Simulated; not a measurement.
**GeHF (singlet): PBE, r2SCAN, PBE0, B3LYP, wB97M-V, B2PLYP, RPA-PBE over vertical spin and charge gaps, cc-pVTZ**

Aim: run GeHF (singlet) with these functionals over vertical spin and charge gaps, and hold them against the top wave-function level at the same points.

Program: an electronic-structure code, Gaussian basis. Level of theory: cc-pVTZ, all electrons in the functionals, frozen cores in the correlation of double hybrids and RPA. These are calculated values, not measurements.

To be run: PBE, r2SCAN, PBE0, B3LYP, wB97M-V, B2PLYP, RPA-PBE, at charge 0, singlet; charge 0, triplet; charge 1, doublet.

11 further runs of the same task are left out: 7 for a known fault of the program, 4 set aside as unsound or not needed.

## Step 1: The geometry

The geometry is a PBE0/def2-TZVP stationary point (not a proven minimum). No spin-orbit coupling is included. The filled d shell of Ge may be among the frozen orbitals whatever the setting's name suggests; the logs give the count.

3 atoms, charge 0, spin multiplicity 1.

Atoms are counted from 1 here; the program's logs count them from 0.

Bond lengths: Ge1–F2 1.757 Å, Ge1–H3 1.609 Å. Angles: F2–Ge1–H3 94.2°.

No dispersion term is added; wB97M-V holds VV10 nonlocal correlation. B3LYP takes the VWN-RPA correlation.

The geometry shown and the zero of energy belong to the point charge 0, singlet. The yardstick, UCCSD(T), and other wave-function levels (R restricted, U unrestricted, valence and pair active spaces) come from earlier runs.

## Step 2: PBE, charge 0, singlet

in.yaml reads:

```yaml
crystal:
  periodic: [false, false, false]
  atoms:
    - {symbol: Ge, position_ang: [0.000000, -0.031999, 0.357936]}
    - {symbol: F, position_ang: [0.000000, 0.039207, -1.397243]}
    - {symbol: H, position_ang: [0.000000, 1.567096, 0.540598]}
basis:
  gaussian: {orbitals: cc-pVTZ}
magnetization: {spin_polarized: true, initial_magnetization: 0}
hamiltonian: {xc: {name: PBE}}
output: {orbitals: {seedname: orbitals}}
```

The run is started by

```sh
dft run in.yaml --threads 1 --pin off --events-out ev --progress --plain --max-ram 4096MiB --backend cpu
```

What it wrote:

```text
Functional definition: PBE
  name "PBE"
  cite "Perdew, Burke & Ernzerhof, Phys. Rev. Lett. 77, 3865 (1996) doi:10.1103/PhysRevLett.77.3865"
  parent pbe
  parameter kappa = 0.804
  parameter beta = 0.06672455060314922
  exchange = pbe_x(kappa = kappa, mu = beta*pi^2/3)
  correlation = pbe_c(beta = beta)
563 factors; their error is unknown
mean field evaluation 1: about -59239.7123 eV, gradient 3.0e1 eV
mean field evaluation 2: about -59198.3853 eV, gradient 1.1e2 eV
mean field evaluation 4: about -59242.2516 eV, gradient 5.4e0 eV
mean field evaluation 8: about -59242.3600 eV, gradient 1.2e-1 eV
mean field evaluation 16: about -59242.1769 eV, gradient 1.5e0 eV
mean field -59242.36002917 eV, -2177.1165751580 hartree, gradient 5.0e-5 eV, S^2 0.000000; 1 other end points of the search recorded, 0 dependent functions left out
reference -59242.36005671 eV, -2177.1165761703 hartree; 21, 21 occupied and 66, 66 virtual orbitals, 563 factors
Total energy: -59242.36005671 eV, -2177.1165761703 hartree
```

Run time: 1.5 s. Hardware: 1 thread of AMD EPYC 7R13, shared host; peak memory 0.28 GiB.

From the report: ⟨S²⟩ of the determinant 0.000 (pure singlet: 0.00).

## Step 3: PBE, charge 0, triplet

in.yaml, as its differences from that of step 2:

```diff
@@ -8,3 +8,3 @@
   gaussian: {orbitals: cc-pVTZ}
-magnetization: {spin_polarized: true, initial_magnetization: 0}
+magnetization: {spin_polarized: true, initial_magnetization: 2}
 hamiltonian: {xc: {name: PBE}}
```

The command is unchanged.

What it wrote:

```text
Functional definition: PBE
  name "PBE"
  cite "Perdew, Burke & Ernzerhof, Phys. Rev. Lett. 77, 3865 (1996) doi:10.1103/PhysRevLett.77.3865"
  parent pbe
  parameter kappa = 0.804
  parameter beta = 0.06672455060314922
  exchange = pbe_x(kappa = kappa, mu = beta*pi^2/3)
  correlation = pbe_c(beta = beta)
563 factors; their error is unknown
mean field evaluation 1: about -59238.0680 eV, gradient 2.8e1 eV
mean field evaluation 2: about -59199.4223 eV, gradient 1.0e2 eV
mean field evaluation 4: about -59240.2358 eV, gradient 5.6e0 eV
mean field evaluation 8: about -59240.3900 eV, gradient 1.9e-1 eV
mean field evaluation 16: about -59240.3783 eV, gradient 9.7e-5 eV
mean field -59240.37829167 eV, -2177.0437476484 hartree, gradient 1.8e-5 eV, S^2 2.003115; 0 other end points of the search recorded, 0 dependent functions left out
reference -59240.37832463 eV, -2177.0437488596 hartree; 22, 20 occupied and 65, 67 virtual orbitals, 563 factors
Total energy: -59240.37832463 eV, -2177.0437488596 hartree
```

Run time: 1.6 s. Hardware: 1 thread of AMD EPYC 7R13, shared host; peak memory 0.28 GiB.

From the report: ⟨S²⟩ of the determinant 2.003 (pure triplet: 2.00).

From charge 0, singlet: +45.7 kcal/mol.

## Step 4: PBE, charge 1, doublet

in.yaml, as its differences from that of step 3:

```diff
@@ -8,3 +8,4 @@
   gaussian: {orbitals: cc-pVTZ}
-magnetization: {spin_polarized: true, initial_magnetization: 2}
+total_charge: 1
+magnetization: {spin_polarized: true, initial_magnetization: 1}
 hamiltonian: {xc: {name: PBE}}
```

Launched as before.

What it wrote:

```text
Functional definition: PBE
  name "PBE"
  cite "Perdew, Burke & Ernzerhof, Phys. Rev. Lett. 77, 3865 (1996) doi:10.1103/PhysRevLett.77.3865"
  parent pbe
  parameter kappa = 0.804
  parameter beta = 0.06672455060314922
  exchange = pbe_x(kappa = kappa, mu = beta*pi^2/3)
  correlation = pbe_c(beta = beta)
563 factors; their error is unknown
mean field evaluation 1: about -59214.1332 eV, gradient 8.0e1 eV
mean field evaluation 2: about -58933.5656 eV, gradient 1.7e2 eV
mean field evaluation 4: about -59231.5926 eV, gradient 1.4e1 eV
mean field evaluation 8: about -59232.7168 eV, gradient 3.3e-1 eV
mean field evaluation 16: about -59232.7062 eV, gradient 7.4e-5 eV
mean field -59232.70624923 eV, -2176.7618052890 hartree, gradient 8.6e-6 eV, S^2 0.755278; 0 other end points of the search recorded, 0 dependent functions left out
reference -59232.70627993 eV, -2176.7618064171 hartree; 21, 20 occupied and 66, 67 virtual orbitals, 563 factors
Total energy: -59232.70627993 eV, -2176.7618064171 hartree
```

Wall time 1.6 s (1 thread of AMD EPYC 7R13, shared host); peak memory 0.28 GiB.

From the report: ⟨S²⟩ of the determinant 0.755 (pure doublet: 0.75).

From charge 0, singlet: +222.6 kcal/mol.

## Step 5: r2SCAN, charge 0, singlet

in.yaml, as its differences from that of step 4:

```diff
@@ -8,5 +8,3 @@
   gaussian: {orbitals: cc-pVTZ}
-total_charge: 1
-magnetization: {spin_polarized: true, initial_magnetization: 1}
-hamiltonian: {xc: {name: PBE}}
-output: {orbitals: {seedname: orbitals}}
+magnetization: {spin_polarized: true, initial_magnetization: 0}
+hamiltonian: {xc: {name: r2SCAN}}
```

Same command.

What it wrote:

```text
Functional definition: r2SCAN
  name "r2SCAN"
  cite "Furness, Kaplan, Ning, Perdew & Sun, J. Phys. Chem. Lett. 11, 8208 (2020) doi:10.1021/acs.jpclett.0c02405"
  cite "Furness, Kaplan, Ning, Perdew & Sun, J. Phys. Chem. Lett. 11, 9248 (2020) doi:10.1021/acs.jpclett.0c03077"
  parent r2scan
  parameter k0 = 0.174
  parameter k1 = 0.065
  parameter a1 = 4.9479
  exchange = r2scan_x(k0 = k0, k1 = k1, a1 = a1)
  correlation = r2scan_c
563 factors; their error is unknown
mean field evaluation 1: about -59249.7426 eV, gradient 2.8e1 eV
mean field evaluation 2: about -59222.4547 eV, gradient 9.2e1 eV
mean field evaluation 4: about -59251.9691 eV, gradient 3.6e0 eV
mean field evaluation 8: about -59252.0275 eV, gradient 3.7e-2 eV
mean field evaluation 16: about -59252.0150 eV, gradient 2.5e-5 eV
mean field -59252.01496662 eV, -2177.4713875652 hartree, gradient 2.5e-5 eV, S^2 0.000000; 1 other end points of the search recorded, 0 dependent functions left out
reference -59252.01497710 eV, -2177.4713879501 hartree; 21, 21 occupied and 66, 66 virtual orbitals, 563 factors
Total energy: -59252.01497710 eV, -2177.4713879501 hartree
```

Run time: 4.1 s. Hardware: 1 thread of AMD EPYC 7R13, shared host; peak memory 0.28 GiB.

From the report: ⟨S²⟩ of the determinant 0.000 (pure singlet: 0.00).

## Step 6: r2SCAN, charge 0, triplet

in.yaml, as its differences from that of step 5:

```diff
@@ -8,3 +8,4 @@
   gaussian: {orbitals: cc-pVTZ}
-magnetization: {spin_polarized: true, initial_magnetization: 0}
+magnetization: {spin_polarized: true, initial_magnetization: 2}
 hamiltonian: {xc: {name: r2SCAN}}
+output: {forces: true}
```

Launched as before.

What it wrote, shortened:

```text
Functional definition: r2SCAN
  name "r2SCAN"
  cite "Furness, Kaplan, Ning, Perdew & Sun, J. Phys. Chem. Lett. 11, 8208 (2020) doi:10.1021/acs.jpclett.0c02405"
  cite "Furness, Kaplan, Ning, Perdew & Sun, J. Phys. Chem. Lett. 11, 9248 (2020) doi:10.1021/acs.jpclett.0c03077"
  parent r2scan
[...]
563 factors; their error is unknown
[...]
mean field -59250.19969742 eV, -2177.4046776524 hartree, gradient 6.7e-5 eV, S^2 2.007445; 0 other end points of the search recorded, 0 dependent functions left out
[...]
reference -59250.19970974 eV, -2177.4046781050 hartree; 22, 20 occupied and 65, 67 virtual orbitals, 563 factors
Total energy: -59250.19970974 eV, -2177.4046781050 hartree
Atom 0 at     0.000000    -0.031999     0.357936 Å, force    -0.000000     0.995777    -0.513878 eV/Å
Atom 1 at     0.000000     0.039207    -1.397243 Å, force     0.000000    -0.498664     0.024412 eV/Å
Atom 2 at     0.000000     1.567096     0.540598 Å, force     0.000000    -0.497113     0.489466 eV/Å
Dipole moment:     0.000000    -0.012895     0.399794 e Å
```

Run time: 3.7 s. Hardware: 1 thread of AMD EPYC 7R13, shared host; peak memory 0.28 GiB.

From the report: ⟨S²⟩ of the determinant 2.007 (pure triplet: 2.00).

From charge 0, singlet: +41.9 kcal/mol.

## Step 7: r2SCAN, charge 1, doublet

in.yaml, as its differences from that of step 6:

```diff
@@ -8,3 +8,4 @@
   gaussian: {orbitals: cc-pVTZ}
-magnetization: {spin_polarized: true, initial_magnetization: 2}
+total_charge: 1
+magnetization: {spin_polarized: true, initial_magnetization: 1}
 hamiltonian: {xc: {name: r2SCAN}}
```

Launched as before.

What it wrote, shortened:

```text
Functional definition: r2SCAN
  name "r2SCAN"
  cite "Furness, Kaplan, Ning, Perdew & Sun, J. Phys. Chem. Lett. 11, 8208 (2020) doi:10.1021/acs.jpclett.0c02405"
  cite "Furness, Kaplan, Ning, Perdew & Sun, J. Phys. Chem. Lett. 11, 9248 (2020) doi:10.1021/acs.jpclett.0c03077"
  parent r2scan
[...]
563 factors; their error is unknown
[...]
mean field -59242.29779212 eV, -2177.1142879887 hartree, gradient 7.2e-5 eV, S^2 0.763084; 0 other end points of the search recorded, 0 dependent functions left out
[...]
reference -59242.29780354 eV, -2177.1142884086 hartree; 21, 20 occupied and 66, 67 virtual orbitals, 563 factors
Total energy: -59242.29780354 eV, -2177.1142884086 hartree
Atom 0 at     0.000000    -0.031999     0.357936 Å, force    -0.000000     0.261973    -2.406902 eV/Å
Atom 1 at     0.000000     0.039207    -1.397243 Å, force     0.000000    -0.447462     1.982873 eV/Å
Atom 2 at     0.000000     1.567096     0.540598 Å, force    -0.000000     0.185489     0.424029 eV/Å
Dipole moment:     0.000000     0.104488     0.692363 e Å
```

It took 3.5 s on 1 thread of AMD EPYC 7R13, shared host; peak memory 0.28 GiB.

From the report: ⟨S²⟩ of the determinant 0.763 (pure doublet: 0.75).

From charge 0, singlet: +224.1 kcal/mol.

## Step 8: PBE0, charge 0, singlet

in.yaml, as its differences from that of step 7:

```diff
@@ -8,5 +8,4 @@
   gaussian: {orbitals: cc-pVTZ}
-total_charge: 1
-magnetization: {spin_polarized: true, initial_magnetization: 1}
-hamiltonian: {xc: {name: r2SCAN}}
-output: {forces: true}
+magnetization: {spin_polarized: true, initial_magnetization: 0}
+hamiltonian: {xc: {name: PBE0}}
+output: {orbitals: {seedname: orbitals}}
```

Same command.

What it wrote:

```text
Functional definition: PBE0
  name "PBE0"
  cite "Adamo & Barone, J. Chem. Phys. 110, 6158 (1999) doi:10.1063/1.478522"
  cite "Perdew, Burke & Ernzerhof, Phys. Rev. Lett. 77, 3865 (1996) doi:10.1103/PhysRevLett.77.3865"
  parent pbe
  parameter a = 0.25
  parameter kappa = 0.804
  parameter beta = 0.06672455060314922
  exchange = (1 - a)*pbe_x(kappa = kappa, mu = beta*pi^2/3) + a*exact_x
  correlation = pbe_c(beta = beta)
620 factors; their error is unknown
mean field evaluation 1: about -59241.3424 eV, gradient 2.6e1 eV
mean field evaluation 2: about -59232.2688 eV, gradient 6.0e1 eV
mean field evaluation 4: about -59243.4569 eV, gradient 1.4e0 eV
mean field evaluation 8: about -59243.6741 eV, gradient 2.9e-2 eV
mean field evaluation 16: about -59243.4984 eV, gradient 1.3e0 eV
mean field -59243.67407199 eV, -2177.1648653412 hartree, gradient 3.5e-5 eV, S^2 0.000000; 1 other end points of the search recorded, 0 dependent functions left out
reference -59243.67409256 eV, -2177.1648660972 hartree; 21, 21 occupied and 66, 66 virtual orbitals, 620 factors
Total energy: -59243.67409256 eV, -2177.1648660972 hartree
```

Wall time 1.9 s (1 thread of AMD EPYC 7R13, shared host); peak memory 0.28 GiB.

From the report: ⟨S²⟩ of the determinant 0.000 (pure singlet: 0.00).

## Step 9: PBE0, charge 0, triplet

in.yaml, as its differences from that of step 8:

```diff
@@ -8,4 +8,4 @@
   gaussian: {orbitals: cc-pVTZ}
-magnetization: {spin_polarized: true, initial_magnetization: 0}
+magnetization: {spin_polarized: true, initial_magnetization: 2}
 hamiltonian: {xc: {name: PBE0}}
-output: {orbitals: {seedname: orbitals}}
+output: {forces: true, orbitals: {seedname: orbitals}}
```

The command is unchanged.

What it wrote, shortened:

```text
Functional definition: PBE0
  name "PBE0"
  cite "Adamo & Barone, J. Chem. Phys. 110, 6158 (1999) doi:10.1063/1.478522"
  cite "Perdew, Burke & Ernzerhof, Phys. Rev. Lett. 77, 3865 (1996) doi:10.1103/PhysRevLett.77.3865"
  parent pbe
[...]
620 factors; their error is unknown
[...]
mean field -59241.73994067 eV, -2177.0937873262 hartree, gradient 2.6e-5 eV, S^2 2.005626; 0 other end points of the search recorded, 0 dependent functions left out
[...]
reference -59241.73996574 eV, -2177.0937882474 hartree; 22, 20 occupied and 65, 67 virtual orbitals, 620 factors
Total energy: -59241.73996574 eV, -2177.0937882474 hartree
Atom 0 at     0.000000    -0.031999     0.357936 Å, force    -0.000000     0.969190    -0.576608 eV/Å
Atom 1 at     0.000000     0.039207    -1.397243 Å, force     0.000000    -0.508714     0.074141 eV/Å
Atom 2 at     0.000000     1.567096     0.540598 Å, force    -0.000000    -0.460476     0.502466 eV/Å
Dipole moment:     0.000000    -0.013148     0.423421 e Å
```

Run time: 2.2 s. Hardware: 1 thread of AMD EPYC 7R13, shared host; peak memory 0.28 GiB.

From the report: ⟨S²⟩ of the determinant 2.006 (pure triplet: 2.00).

From charge 0, singlet: +44.6 kcal/mol.

## Step 10: PBE0, charge 1, doublet

in.yaml, as its differences from that of step 9:

```diff
@@ -8,3 +8,4 @@
   gaussian: {orbitals: cc-pVTZ}
-magnetization: {spin_polarized: true, initial_magnetization: 2}
+total_charge: 1
+magnetization: {spin_polarized: true, initial_magnetization: 1}
 hamiltonian: {xc: {name: PBE0}}
```

The command is unchanged.

What it wrote, shortened:

```text
Functional definition: PBE0
  name "PBE0"
  cite "Adamo & Barone, J. Chem. Phys. 110, 6158 (1999) doi:10.1063/1.478522"
  cite "Perdew, Burke & Ernzerhof, Phys. Rev. Lett. 77, 3865 (1996) doi:10.1103/PhysRevLett.77.3865"
  parent pbe
[...]
620 factors; their error is unknown
[...]
mean field -59233.89571444 eV, -2176.8055173291 hartree, gradient 3.6e-5 eV, S^2 0.760270; 0 other end points of the search recorded, 0 dependent functions left out
[...]
reference -59233.89573743 eV, -2176.8055181740 hartree; 21, 20 occupied and 66, 67 virtual orbitals, 620 factors
Total energy: -59233.89573743 eV, -2176.8055181740 hartree
Atom 0 at     0.000000    -0.031999     0.357936 Å, force     0.000000     0.284131    -2.524272 eV/Å
Atom 1 at     0.000000     0.039207    -1.397243 Å, force    -0.000000    -0.471795     2.077501 eV/Å
Atom 2 at     0.000000     1.567096     0.540598 Å, force    -0.000000     0.187665     0.446772 eV/Å
Dipole moment:     0.000000     0.098890     0.730919 e Å
```

Wall time 2.1 s (1 thread of AMD EPYC 7R13, shared host); peak memory 0.28 GiB.

From the report: ⟨S²⟩ of the determinant 0.760 (pure doublet: 0.75).

From charge 0, singlet: +225.5 kcal/mol.

## Step 11: B3LYP, charge 0, singlet

in.yaml reads:

```yaml
crystal:
  periodic: [false, false, false]
  atoms:
    - {symbol: Ge, position_ang: [0.000000, -0.031999, 0.357936]}
    - {symbol: F, position_ang: [0.000000, 0.039207, -1.397243]}
    - {symbol: H, position_ang: [0.000000, 1.567096, 0.540598]}
basis:
  gaussian: {orbitals: cc-pVTZ}
magnetization: {spin_polarized: true, initial_magnetization: 0}
hamiltonian: {xc: {name: B3LYP}}
```

Launched as before.

What it wrote, shortened:

```text
Functional definition: B3LYP
  name "B3LYP"
  cite "Stephens, Devlin, Chabalowski & Frisch, J. Phys. Chem. 98, 11623 (1994) doi:10.1021/j100096a001"
  cite "Becke, Phys. Rev. A 38, 3098 (1988) doi:10.1103/PhysRevA.38.3098"
  cite "Lee, Yang & Parr, Phys. Rev. B 37, 785 (1988) doi:10.1103/PhysRevB.37.785"
  cite "Vosko, Wilk & Nusair, Can. J. Phys. 58, 1200 (1980) doi:10.1139/p80-159"
[...]
620 factors; their error is unknown
[...]
mean field -59254.91943937 eV, -2177.5781249701 hartree, gradient 3.4e-5 eV, S^2 0.000000; 1 other end points of the search recorded, 0 dependent functions left out
reference -59254.91961642 eV, -2177.5781314764 hartree; 21, 21 occupied and 66, 66 virtual orbitals, 620 factors
Total energy: -59254.91961642 eV, -2177.5781314764 hartree
```

It took 1.9 s on 1 thread of AMD EPYC 7R13, shared host; peak memory 0.28 GiB.

From the report: ⟨S²⟩ of the determinant 0.000 (pure singlet: 0.00).

## Step 12: B3LYP, charge 0, triplet

in.yaml, as its differences from that of step 11:

```diff
@@ -8,3 +8,3 @@
   gaussian: {orbitals: cc-pVTZ}
-magnetization: {spin_polarized: true, initial_magnetization: 0}
+magnetization: {spin_polarized: true, initial_magnetization: 2}
 hamiltonian: {xc: {name: B3LYP}}
```

Same command.

What it wrote, shortened:

```text
Functional definition: B3LYP
  name "B3LYP"
  cite "Stephens, Devlin, Chabalowski & Frisch, J. Phys. Chem. 98, 11623 (1994) doi:10.1021/j100096a001"
  cite "Becke, Phys. Rev. A 38, 3098 (1988) doi:10.1103/PhysRevA.38.3098"
  cite "Lee, Yang & Parr, Phys. Rev. B 37, 785 (1988) doi:10.1103/PhysRevB.37.785"
  cite "Vosko, Wilk & Nusair, Can. J. Phys. 58, 1200 (1980) doi:10.1139/p80-159"
[...]
620 factors; their error is unknown
[...]
mean field -59252.79258024 eV, -2177.4999643384 hartree, gradient 7.3e-5 eV, S^2 2.005101; 0 other end points of the search recorded, 0 dependent functions left out
reference -59252.79276475 eV, -2177.4999711193 hartree; 22, 20 occupied and 65, 67 virtual orbitals, 620 factors
Total energy: -59252.79276475 eV, -2177.4999711193 hartree
```

Wall time 1.8 s (1 thread of AMD EPYC 7R13, shared host); peak memory 0.28 GiB.

From the report: ⟨S²⟩ of the determinant 2.005 (pure triplet: 2.00).

From charge 0, singlet: +49.0 kcal/mol.

## Step 13: B3LYP, charge 1, doublet

in.yaml, as its differences from that of step 12:

```diff
@@ -8,3 +8,4 @@
   gaussian: {orbitals: cc-pVTZ}
-magnetization: {spin_polarized: true, initial_magnetization: 2}
+total_charge: 1
+magnetization: {spin_polarized: true, initial_magnetization: 1}
 hamiltonian: {xc: {name: B3LYP}}
```

Same command.

What it wrote, shortened:

```text
Functional definition: B3LYP
  name "B3LYP"
  cite "Stephens, Devlin, Chabalowski & Frisch, J. Phys. Chem. 98, 11623 (1994) doi:10.1021/j100096a001"
  cite "Becke, Phys. Rev. A 38, 3098 (1988) doi:10.1103/PhysRevA.38.3098"
  cite "Lee, Yang & Parr, Phys. Rev. B 37, 785 (1988) doi:10.1103/PhysRevB.37.785"
  cite "Vosko, Wilk & Nusair, Can. J. Phys. 58, 1200 (1980) doi:10.1139/p80-159"
[...]
620 factors; their error is unknown
[...]
mean field -59245.02538186 eV, -2177.2145250627 hartree, gradient 2.2e-5 eV, S^2 0.758314; 0 other end points of the search recorded, 0 dependent functions left out
reference -59245.02556027 eV, -2177.2145316192 hartree; 21, 20 occupied and 66, 67 virtual orbitals, 620 factors
Total energy: -59245.02556027 eV, -2177.2145316192 hartree
```

It took 1.9 s on 1 thread of AMD EPYC 7R13, shared host; peak memory 0.28 GiB.

From the report: ⟨S²⟩ of the determinant 0.758 (pure doublet: 0.75).

From charge 0, singlet: +228.2 kcal/mol.

## Step 14: wB97M-V, charge 0, singlet

in.yaml, as its differences from that of step 13:

```diff
@@ -8,4 +8,4 @@
   gaussian: {orbitals: cc-pVTZ}
-total_charge: 1
-magnetization: {spin_polarized: true, initial_magnetization: 1}
-hamiltonian: {xc: {name: B3LYP}}
+magnetization: {spin_polarized: true, initial_magnetization: 0}
+hamiltonian: {xc: {name: wB97M-V}}
+output: {orbitals: {seedname: orbitals}}
```

Launched as before.

What it wrote, shortened:

```text
Functional definition: wB97M-V
  name "wB97M-V"
  cite "Mardirossian & Head-Gordon, J. Chem. Phys. 144, 214110 (2016) doi:10.1063/1.4952647"
  cite "Becke, J. Chem. Phys. 107, 8554 (1997) doi:10.1063/1.475007"
  cite "Vydrov & Van Voorhis, J. Chem. Phys. 133, 244103 (2010) doi:10.1063/1.3521275"
  # Of w^i u^j: cxij and so on, Table III.
[...]
  gx(w, u) = 1 - cx + cx01*u + cx10*w
  gss(w, u) = css00 + css04*u^4 + css10*w + css20*w^2 + css43*w^4*u^3
  gos(w, u) = cos00 + cos10*w + (cos20 + cos21*u)*w^2 + (cos60 + cos61*u)*w^6
[...]
      + integral(e_c_pw_mod_opposite_spin*gos(b97_w_opposite, b97_u_opposite)) + vv10(b, c)
613 factors; their error is unknown
119 factors; integrals over basis functions are off by at most 1.5e-5 eV
[...]
mean field -59249.71106548 eV, -2177.3867207600 hartree, gradient 5.2e-5 eV, S^2 0.000000; 1 other end points of the search recorded, 0 dependent functions left out
reference -59249.71109943 eV, -2177.3867220073 hartree; 21, 21 occupied and 66, 66 virtual orbitals, 613 factors
Total energy: -59249.71109943 eV, -2177.3867220073 hartree
```

It took 6.5 s on 1 thread of AMD EPYC 7R13, shared host; peak memory 0.28 GiB.

From the report: ⟨S²⟩ of the determinant 0.000 (pure singlet: 0.00).

(Continued in part 2 of 2.)
